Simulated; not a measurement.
# AlIr: the cost of one run

Computed with an electronic-structure code (DFT PBE, scalar-relativistic, plane waves, PAW, unless a step's input says otherwise).

## (1) Starting point

Symmetry: Pm-3m, No. 221, cubic system. Conventional cell: a = 2.995 Å, b = 2.995 Å, c = 2.995 Å, α = 90.00°, β = 90.00°, γ = 90.00°. Al (site symmetry m-3m) is surrounded by 8 Ir at 2.59 Å. Ir (site symmetry m-3m) is surrounded by 8 Al at 2.59 Å.

Coordinates:

```cif
data_structure
_symmetry_space_group_name_H-M 'Pm-3m'
_symmetry_Int_Tables_number 221
_cell_length_a 2.9946
_cell_length_b 2.9946
_cell_length_c 2.9946
_cell_angle_alpha 90.000
_cell_angle_beta 90.000
_cell_angle_gamma 90.000
_cell_volume 26.85
loop_
_atom_site_label
_atom_site_type_symbol
_atom_site_symmetry_multiplicity
_atom_site_Wyckoff_symbol
_atom_site_fract_x
_atom_site_fract_y
_atom_site_fract_z
_atom_site_occupancy
Al1 Al 1 a 0.00000 0.00000 0.00000 1
Ir1 Ir 1 b 0.50000 0.50000 0.50000 1
```

(A quick probe on a coarse mesh, which set the mesh and smearing, is not shown.)

## (3) Coarse relaxation

input.yaml reads:

```yaml
crystal:
  lattice:
    - [2.99455485, 0.0, 0.0]
    - [0.0, 2.99455485, 0.0]
    - [0.0, 0.0, 2.99455485]
  atoms:
    - { symbol: Al, position: [0.0, 0.0, 0.0] }
    - { symbol: Ir, position: [0.5, 0.5, 0.5] }
basis:
  ecutwfc: 420
kpoints:
  mp_grid: { grid: [6, 6, 6] }
hamiltonian:
  xc: pbe
scf:
  occupations: { method: gaussian, width: 0.1 }
  lower_state_search: "off"
output:
  forces: true
  stress: true
  eigenvalues: true
relax:
  adjacent_minimum: "off"
  f_tol: 0.04
  max_steps: 70
  cell: { stress_tol: 0.4 }
```

Run with:

```
> dft run input.yaml --threads 1 --pin off --max-ram 2560MiB --backend cpu --events-out ev --progress --plain --runs-dir out
```

**Question.** How long does this run take on 1 thread of Arm Neoverse V1, shared host, and how much memory does it need?

About 3.2 s, with a peak of 0.27 GiB.
